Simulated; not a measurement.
# ReS2: a trial structure relaxed, part 3 of 3

Aim: relax ReS2 from this start, structure listed in a database for this formula (P-1, No. 2), and see where it ends.

DFT PBE, scalar-relativistic, plane waves, PAW.

## (4) Relaxation repeated from the new cell

input.yaml reads:

```yaml
crystal:
  lattice:
    - [6.4070866933, -0.0028871779, 0.0015311096]
    - [3.14379636, 5.7025951991, -0.0432372542]
    - [0.1322566072, 3.2766032996, 14.4948753693]
  atoms:
    - { symbol: Re, position: [0.1880241207, 0.0647454213, 0.2462375771] }
    - { symbol: Re, position: [0.312564568, 0.4360801957, 0.2538456262] }
    - { symbol: Re, position: [0.7616875889, 0.0371965417, 0.2490747993] }
    - { symbol: Re, position: [0.687435432, 0.5639198043, 0.7461543738] }
    - { symbol: Re, position: [0.8119758793, 0.9352545787, 0.7537624229] }
    - { symbol: Re, position: [0.2610991308, 0.5363707567, 0.7489916373] }
    - { symbol: Re, position: [0.7389008692, 0.4636292433, 0.2510083627] }
    - { symbol: Re, position: [0.2383124111, 0.9628034583, 0.7509252007] }
    - { symbol: S, position: [0.913329593, 0.6995475771, 0.1685724334] }
    - { symbol: S, position: [0.5937865636, 0.7930826499, 0.8580582892] }
    - { symbol: S, position: [0.3731604636, 0.7358626973, 0.1568454988] }
    - { symbol: S, position: [0.1346277185, 0.7418276157, 0.8704336959] }
    - { symbol: S, position: [0.3647838638, 0.7573467547, 0.6294831481] }
    - { symbol: S, position: [0.1274276339, 0.7649630353, 0.3432367861] }
    - { symbol: S, position: [0.6268395364, 0.2641373027, 0.8431545012] }
    - { symbol: S, position: [0.8725723661, 0.2350369647, 0.6567632139] }
    - { symbol: S, position: [0.0943751459, 0.2939086363, 0.358141724] }
    - { symbol: S, position: [0.587258667, 0.8012783668, 0.3315104114] }
    - { symbol: S, position: [0.086670407, 0.3004524229, 0.8314275666] }
    - { symbol: S, position: [0.412741333, 0.1987216332, 0.6684895886] }
    - { symbol: S, position: [0.8653722815, 0.2581723843, 0.1295663041] }
    - { symbol: S, position: [0.6352161362, 0.2426532453, 0.3705168519] }
    - { symbol: S, position: [0.4062134364, 0.2069173501, 0.1419417108] }
    - { symbol: S, position: [0.9056248541, 0.7060913637, 0.641858276] }
basis:
  ecutwfc: 420
kpoints:
  mp_grid: { grid: [6, 6, 2] }
hamiltonian:
  xc: pbe
scf:
  occupations: { method: gaussian, width: 0.02 }
output:
  forces: true
  stress: true
  eigenvalues: true
relax:
  adjacent_minimum: "off"
  f_tol: 0.01
  max_steps: 80
  cell: { stress_tol: 0.05 }
```

Command:

```console
$ dft run input.yaml --threads 8 --pin off --max-ram 20480MiB --backend cpu --events-out ev --progress --plain --runs-dir out
```

Output:

```text
Warning: RAYON_NUM_THREADS=8 ignored (pool sized by the plan → 8); use --threads N
Engine: dft, x86_64-unknown-linux-gnu
Pseudopotentials: kind: paw
Pseudopotential: Re, paw, valence charge 15, recommended cutoff 420 eV (normal), Re.paw
Pseudopotential: S, paw, valence charge 6, recommended cutoff 420 eV (normal), S.paw
Functional definition: PBE
  parameter kappa = 0.804
  parameter beta = 0.06672455060314922
  exchange = pbe_x(kappa = kappa, mu = beta*pi^2/3)
  correlation = pbe_c(beta = beta)
Crystal: 24 atoms, lattice volume = 530.653 Å³
Basis set: ecut = 420 eV, 10317 PW (Γ), exchange–correlation on 90×90×200 points (8 copies of the dense FFT grid, shifted against one another)
Bands: 132, of which v1, the nominal top of the filled ones, is band 108 counted from 1 (107 counted from 0)
Symmetry: 2 space group operations
Space group: P-1 (ITA 2), of the structure as read, at distance tolerance 8.1e-5 Å
k-points: 40 of 72
Non-local potential: Re, projectors of the file, l = 0: 3, l = 1: 2, l = 2: 2, l = 3: 1
Non-local potential: S, projectors of the file, l = 0: 2, l = 1: 2, l = 2: 2
PAW form: soft (Blöchl's): semilocal exchange-correlation on the pseudo side does not see the compensation charge
PAW one-centre angular grid: Re, 590 points (default); XC on 64 Gauss nodes
PAW one-centre angular grid: S, 110 points (default); XC on 64 Gauss nodes
Initial density: superposition of atomic densities (neutral atoms: chi_scale 0, normalization atom), corrected by the library's trained network
Initial wavefunctions: pseudopotential atomic-orbital guess
Functional: x = pbe(κ = 0.804, μ = 0.2195149727645171), c = pbe(β = 0.06672455060314922)
SCF iter   1: F=—  HF=-101391.579968 eV  |F-HF|=—  |Δ(HF+E_count)|=         —  Δρ=6.06e-3  dr2=9.11e-2  ethr=1.77e-3  ⟨swp⟩=7.9  Hψ=23168  notcnv=0  defer=121
preconditioner: auto → Resta (q_TF=auto, 2.349 Å⁻¹)  ε∞=7.2  [insulator: Δε(μ)=1.370 eV  Ē_g=7.990 eV  σ=0.020 eV  W_gap=1.00  n_scr=126 (ndim 8)  ℏωp=19.9 eV  f_vac=0.199  D(μ)=0.00/eV (n_scr^D=0)  ε∞_Penn≈7.2]
SCF iter   2: F=—  HF=-101391.597734 eV  |F-HF|=—  |Δ(HF+E_count)|=   1.78e-2  Δρ=3.42e-3  dr2=3.36e-2  ethr=4.22e-5  ⟨swp⟩=3.0  Hψ=10215  notcnv=0  defer=700
SCF iter   3: F=—  HF=-101391.610119 eV  |F-HF|=—  |Δ(HF+E_count)|=   1.24e-2  Δρ=1.83e-3  dr2=1.63e-2  ethr=1.56e-5  ⟨swp⟩=2.0  Hψ=7154  notcnv=0  defer=700
SCF iter   4: F=—  HF=-101391.613174 eV  |F-HF|=—  |Δ(HF+E_count)|=   3.05e-3  Δρ=4.92e-4  dr2=2.82e-3  ethr=7.53e-6  ⟨swp⟩=2.0  Hψ=7169  notcnv=0  defer=700
SCF iter   5: F=—  HF=-101391.612905 eV  |F-HF|=—  |Δ(HF+E_count)|=   2.70e-4  Δρ=1.59e-4  dr2=2.56e-4  ethr=1.30e-6  ⟨swp⟩=2.0  Hψ=6880  notcnv=0  defer=700
SCF iter   6: F=—  HF=-101391.613004 eV  |F-HF|=—  |Δ(HF+E_count)|=   9.93e-5  Δρ=5.38e-5  dr2=5.01e-5  ethr=1.18e-7  ⟨swp⟩=2.0  Hψ=7029  notcnv=0  defer=700
SCF iter   7: F=—  HF=-101391.612360 eV  |F-HF|=—  |Δ(HF+E_count)|=   6.44e-4  Δρ=2.11e-5  dr2=6.32e-6  ethr=2.32e-8  ⟨swp⟩=2.0  Hψ=8030  notcnv=0  defer=700
SCF iter   8: F=—  HF=-101391.612362 eV  |F-HF|=—  |Δ(HF+E_count)|=   2.50e-6  Δρ=1.27e-5  dr2=2.06e-6  ethr=2.93e-9  ⟨swp⟩=2.0  Hψ=7133  notcnv=0  defer=700
SCF iter   9: F=—  HF=-101391.612362 eV  |F-HF|=—  |Δ(HF+E_count)|=   1.49e-7  Δρ=1.03e-5  dr2=1.40e-6  ethr=9.54e-10  ⟨swp⟩=2.0  Hψ=6972  notcnv=0  defer=700
SCF iter  10: F=—  HF=-101391.612362 eV  |F-HF|=—  |Δ(HF+E_count)|=   2.06e-8  Δρ=4.19e-6  dr2=2.25e-7  ethr=6.48e-10  ⟨swp⟩=2.0  Hψ=4956  notcnv=0  defer=700
SCF iter  11: F=-101391.612362 eV  HF=-101391.612362 eV  |F-HF|=1.45e-8  |Δ(HF+E_count)|=   2.59e-8  Δρ=1.32e-6  dr2=2.32e-8  ethr=4.63e-11  ⟨swp⟩=11.2  Hψ=21524  notcnv=0
SCF 1 converged in 11 iterations: F = -101391.612362 eV  dr2 = 2.32e-8
relax step   1: F+E_penalty+E_count = -101391.61236248 eV  Δ(F+E_penalty+E_count) = +0.000e0 eV  max|allowed force component| = 9.152e-4 eV/Å  Δτ_max = 0.0000 Å  P = -0.004 GPa  Ω = 530.653 Å³  (11 SCF iters, dr2 threshold 1.00e-7 eV, accepted)
Initial density: handed on by an earlier stage of this run
Initial wavefunctions: pseudopotential atomic-orbital guess (no wavefunctions were taken with the density)
iter 1 solved again at ethr=8.73e-7 eV; its pass at ethr=3.10e-3 eV (dr2=1.89e-3 eV) is discarded
SCF iter   1: F=—  HF=-101391.613014 eV  |F-HF|=—  |Δ(HF+E_count)|=         —  Δρ=2.37e-6  dr2=3.79e-8  ethr=8.73e-7  ⟨swp⟩=4.1  Hψ=36444  notcnv=0
eigensolver tolerance schedule: the retry pair's looser diagonalisation over-reported the residual by 49704.90 of it (diagonalisation noise at an unbounded share of the residual, at the tolerance the schedule requests for it); recorded, not acted on — ethr = c·dr2/N_el stays at c = 1.0e-1
preconditioner: auto → Resta (q_TF=auto, 2.349 Å⁻¹)  ε∞=7.2  [insulator: Δε(μ)=1.364 eV  Ē_g=7.983 eV  σ=0.020 eV  W_gap=1.00  n_scr=126 (ndim 8)  ℏωp=19.9 eV  f_vac=0.198  D(μ)=0.00/eV (n_scr^D=0)  ε∞_Penn≈7.2]
SCF iter   2: F=—  HF=-101391.612362 eV  |F-HF|=—  |Δ(HF+E_count)|=   6.52e-4  Δρ=1.37e-6  dr2=2.02e-8  ethr=1.76e-11  ⟨swp⟩=4.0  Hψ=16129  notcnv=0
SCF iter   3: F=—  HF=-101391.612362 eV  |F-HF|=—  |Δ(HF+E_count)|=   1.35e-9  Δρ=6.90e-7  dr2=3.87e-9  ethr=9.33e-12  ⟨swp⟩=1.0  Hψ=5281  notcnv=0
SCF iter   4: F=—  HF=-101391.612362 eV  |F-HF|=—  |Δ(HF+E_count)|=  9.46e-10  Δρ=4.34e-7  dr2=1.83e-9  ethr=1.79e-12  ⟨swp⟩=2.6  Hψ=7407  notcnv=0
SCF iter   5: F=—  HF=-101391.612362 eV  |F-HF|=—  |Δ(HF+E_count)|=  9.17e-10  Δρ=2.76e-7  dr2=1.10e-9  ethr=1.00e-12  ⟨swp⟩=2.0  Hψ=7673  notcnv=0
SCF iter   6: F=-101391.612362 eV  HF=-101391.612362 eV  |F-HF|=7.28e-11  |Δ(HF+E_count)|=  7.28e-11  Δρ=2.09e-7  dr2=1.87e-10  ethr=1.00e-12  ⟨swp⟩=3.6  Hψ=20005  notcnv=0
SCF 2 converged in 6 iterations: F = -101391.612362 eV  dr2 = 1.87e-10
relax step   2: F+E_penalty+E_count = -101391.61236250 eV  Δ(F+E_penalty+E_count) = -1.729e-8 eV  max|allowed force component| = 9.184e-4 eV/Å  Δτ_max = 0.0000 Å  P = -0.004 GPa  Ω = 530.653 Å³  stress off target by 1.12e-2 GPa  SCF on the basis re-selected at this cell (its energy is not comparable with the rows above)  (6 SCF iters)
basis re-selected at this cell: Δ(F+E_penalty+E_count) = -1.729e-8 eV, ΔP = +0.000 GPa vs the last step (what re-selecting the basis moved, of the pressure what is left beyond the Pulay correction that the steps carried, after the strain that the cell walked since its last selection, with what the two solves' SCF thresholds leave and, on support functions, any second-order correction that the steps lacked; it is no measure of the basis error at this ecutwfc). This SCF's stress stands 1.12e-2 GPa from its target on what of the cell is left free (relax.cell.stress_tol is 5.00e-2 GPa) and its largest allowed force component is 9.18e-4 eV/Å (relax.f_tol is 1.00e-2 eV/Å): within both
SCF converged after 6 iterations
Free energy (F): -101391.612362 eV
Harris-Foulkes:  -101391.612362 eV  (|F-HF|=7.28e-11)
Internal energy: -101391.612362 eV  (E = F + TS)
E sigma→0 (E₀):  -101391.612362 eV
Fermi energy:    8.342499 eV
--- Per-component energies (eV) ---
  E_band       = -2434.001465
  E_kinetic    = 6034.652287
  E_local      = -26273.330364  (includes V_loc(G=0)·N_el)
  E_nonlocal   = 847.096742
  E_hartree    = 11004.194580
  E_xc         = -4782.132459
  E_vxc        = -3827.640383  (∫ρ·V_xc dr)
  E_paw        = -78875.503644  (= ΣΔE_a)
  E_vpaw       = -1223.169949  (= ΣTr[D̂ρ^β])
  E_aug_tail   = -0.000560  (compensation charges beyond the density's cutoff)
  E_ewald      = -9346.588946
  E_smearing   = -0.000000  (= −TS)
  E_closure    = 0.000000  (closes the sum)
  Σ components = -101391.612362   (vs F -101391.612362, Δ=0.00e0)
--- Forces (eV/Å), atoms counted from 1 ---
  atom   1  Re     0.00055791     0.00072535     0.00067166
  atom   2  Re    -0.00059870    -0.00071615    -0.00073512
  atom   3  Re     0.00001154    -0.00091840    -0.00019664
  atom   4  Re     0.00059870     0.00071615     0.00073512
  atom   5  Re    -0.00055791    -0.00072535    -0.00067166
  atom   6  Re     0.00006328    -0.00089185    -0.00011358
  atom   7  Re    -0.00006328     0.00089185     0.00011358
  atom   8  Re    -0.00001154     0.00091840     0.00019664
  atom   9  S      0.00048989    -0.00062789    -0.00044243
  atom  10  S      0.00012307     0.00032704    -0.00027860
  atom  11  S      0.00025975    -0.00080310     0.00016640
  atom  12  S     -0.00077700     0.00088393     0.00038223
  atom  13  S      0.00078821    -0.00085618    -0.00036063
  atom  14  S     -0.00026738     0.00077530    -0.00016302
  atom  15  S     -0.00025975     0.00080310    -0.00016640
  atom  16  S      0.00026738    -0.00077530     0.00016302
  atom  17  S      0.00010801     0.00028182    -0.00028232
  atom  18  S     -0.00049628     0.00061707     0.00045318
  atom  19  S     -0.00048989     0.00062789     0.00044243
  atom  20  S      0.00049628    -0.00061707    -0.00045318
  atom  21  S      0.00077700    -0.00088393    -0.00038223
  atom  22  S     -0.00078821     0.00085618     0.00036063
  atom  23  S     -0.00012307    -0.00032704     0.00027860
  atom  24  S     -0.00010801    -0.00028182     0.00028232
  max |Σ_I F_I| component: 2.17e-19 eV/Å
--- Stress (GPa, compression-positive) ---
       -0.010369       0.001752      -0.000189
        0.001752      -0.007373       0.001534
       -0.000189       0.001534       0.004811
  P = ⅓ Tr σ = -0.0043 GPa (-0.043 kbar)
--- Band table (eV; the first three rows and the last of 40) ---
  k-point 0: bands = ["-72.3592", "-72.3592", "-72.3289", "-72.3289", "-72.3276", "-72.3276", "-72.3243", "-72.3243", "-34.5302", "-34.5302", "-34.5008", "-34.5008", "-34.4591", "-34.4591", "-34.2954", "-34.2954", "-34.2278", "-34.2278", "-34.2256", "-34.2256", "-34.2153", "-34.2153", "-34.1956", "-34.1956", "-34.1778", "-34.1778", "-34.1470", "-34.1470", "-34.0712", "-34.0712", "-34.0433", "-34.0433", "-7.0503", "-7.0345", "-5.6708", "-5.6512", "-5.3040", "-5.2970", "-5.2228", "-5.2163", "-4.7999", "-4.7961", "-4.7053", "-4.6979", "-4.4027", "-4.4024", "-4.3475", "-4.3454", "0.8282", "0.8437", "0.8662", "0.8814", "0.9295", "0.9484", "1.5149", "1.6690", "2.6235", "2.6259", "2.8364", "2.8381", "2.8706", "2.8912", "2.9113", "2.9410", "3.2645", "3.2995", "3.3416", "3.3975", "3.8237", "3.8285", "3.8554", "3.8580", "3.9740", "3.9778", "4.0781", "4.0954", "4.1756", "4.1852", "4.9201", "4.9383", "4.9556", "4.9852", "5.0937", "5.1187", "5.1708", "5.2091", "5.4158", "5.4393", "5.4599", "5.6462", "5.8910", "5.9007", "6.4070", "6.4070", "6.5659", "6.6014", "6.6868", "6.7433", "6.8978", "7.1594", "7.1789", "7.2133", "7.2265", "7.2441", "7.2925", "7.3342", "7.6037", "7.6607", "9.0243", "9.1003", "9.6603", "9.6664", "9.7430", "9.7563", "9.8480", "9.8529", "10.0472", "10.0512", "10.1786", "10.2289", "10.9849", "11.0184", "11.0364", "11.0968", "11.2503", "11.2687", "11.3141", "11.3408", "11.4438", "11.4447", "11.4525", "11.5530"]
[... 3 lines left out ...]
--- Relaxed structure (1 steps of the walk, 1 accepted, 1 SCFs on fresh bases) ---
  F+E_penalty+E_count = -101391.61236250 eV   max|allowed force component| = 9.184e-4 eV/Å   (the final SCF, on the basis selected at the relaxed cell)
  cell:  # Å, volume = 530.6535 Å³
    - [6.4070866933, -0.0028871779, 0.0015311096]
    - [3.14379636, 5.7025951991, -0.0432372542]
    - [0.1322566072, 3.2766032996, 14.4948753693]
  atoms:
    - { symbol: Re, position: [0.1880241207, 0.06474542129999997, 0.24623757709999997] }
    - { symbol: Re, position: [0.312564568, 0.43608019570000006, 0.2538456262] }
    - { symbol: Re, position: [0.7616875889000001, 0.0371965417, 0.2490747993] }
    - { symbol: Re, position: [0.6874354320000001, 0.5639198043, 0.7461543737999999] }
    - { symbol: Re, position: [0.8119758793000001, 0.9352545787, 0.7537624228999998] }
    - { symbol: Re, position: [0.2610991308000002, 0.5363707566999999, 0.7489916373] }
    - { symbol: Re, position: [0.7389008692, 0.4636292433, 0.25100836269999993] }
    - { symbol: Re, position: [0.23831241110000018, 0.9628034582999998, 0.7509252007] }
    - { symbol: S, position: [0.9133295930000004, 0.6995475771, 0.16857243339999997] }
    - { symbol: S, position: [0.5937865636, 0.7930826498999999, 0.8580582891999999] }
    - { symbol: S, position: [0.37316046360000005, 0.7358626973, 0.1568454988] }
    - { symbol: S, position: [0.13462771849999988, 0.7418276157000001, 0.8704336958999999] }
    - { symbol: S, position: [0.36478386380000005, 0.7573467546999999, 0.6294831480999998] }
    - { symbol: S, position: [0.12742763390000006, 0.7649630353000001, 0.34323678609999997] }
    - { symbol: S, position: [0.6268395364000002, 0.26413730269999997, 0.8431545012] }
    - { symbol: S, position: [0.8725723661000001, 0.23503696470000007, 0.6567632139] }
    - { symbol: S, position: [0.0943751459, 0.29390863629999997, 0.358141724] }
    - { symbol: S, position: [0.5872586670000001, 0.8012783668, 0.3315104113999999] }
    - { symbol: S, position: [0.086670407, 0.3004524229, 0.8314275666] }
    - { symbol: S, position: [0.41274133300000004, 0.19872163319999991, 0.6684895885999999] }
    - { symbol: S, position: [0.8653722815, 0.25817238429999995, 0.1295663041] }
    - { symbol: S, position: [0.6352161362000001, 0.24265324530000001, 0.37051685189999994] }
    - { symbol: S, position: [0.40621343640000007, 0.20691735009999998, 0.1419417108] }
    - { symbol: S, position: [0.9056248541000005, 0.7060913636999997, 0.6418582759999999] }
```

It took 54 s on 8 threads of Intel Xeon Platinum 8259CL at 2.50GHz (Skylake/Cascade Lake), shared host; peak memory 4 GiB.

The steps of the relaxation:

```csv
step,E - E(step 1) (eV/cell),largest force component (eV/Å),pressure (GPa),volume (Å³)
1,0.0000,0.0009,0.00,530.65
2,0.0000,0.0009,0.00,530.65
```

Step 1 is the start. Step 2 repeats the geometry before it on a plane-wave basis chosen anew for that cell, so its energy need not be comparable with the rows above.

|  | before | after | change |
| --- | --- | --- | --- |
| a (Å) | 6.407 | 6.407 | 0.0 % |
| b (Å) | 6.512 | 6.512 | 0.0 % |
| c (Å) | 14.861 | 14.861 | 0.0 % |
| volume (Å³/atom) | 22.11 | 22.11 | 0.0 % |
| shortest distance (Å) | 2.328 | 2.328 | 0.0 % |
| space group (0.01 Å) | P-1 | P-1 | same |

The run keeps the 2 symmetry operations of the start, so it could not have lowered the symmetry.

## (5) Results

What follows sums up all 3 parts. Changes of volume or cell count from the first structure of part 1.

Formation energies count from the elements, computed with the same settings in runs not shown here.

```
                          quantity                                                                       value
                              cell  a = 6.407 Å, b = 6.512 Å, c = 14.861 Å, α = 78.99°, β = 89.48°, γ = 61.16°
                       space group                                                                 P-1 (No. 2)
                            volume                                                               22.11 Å³/atom
                   gap on the mesh                                                                     1.36 eV
formation energy from the elements                                                              -0.585 eV/atom
```

In words: The space group stayed P-1, and from the first guess the volume went from 19.48 to 22.11 Å³/atom. With -0.59 eV/atom it lies under the elements, which doesn't yet make it stable against other compounds of them. These runs have no spin-orbit coupling; with Re it would split and shift bands. Layers here are held mostly by dispersion, which this level lacks, so their spacing and the stiffness across them are unreliable there.

The gaps are Kohn-Sham values of a semilocal functional, not quasiparticle or optical gaps. Such gaps usually fall short of the measured ones.
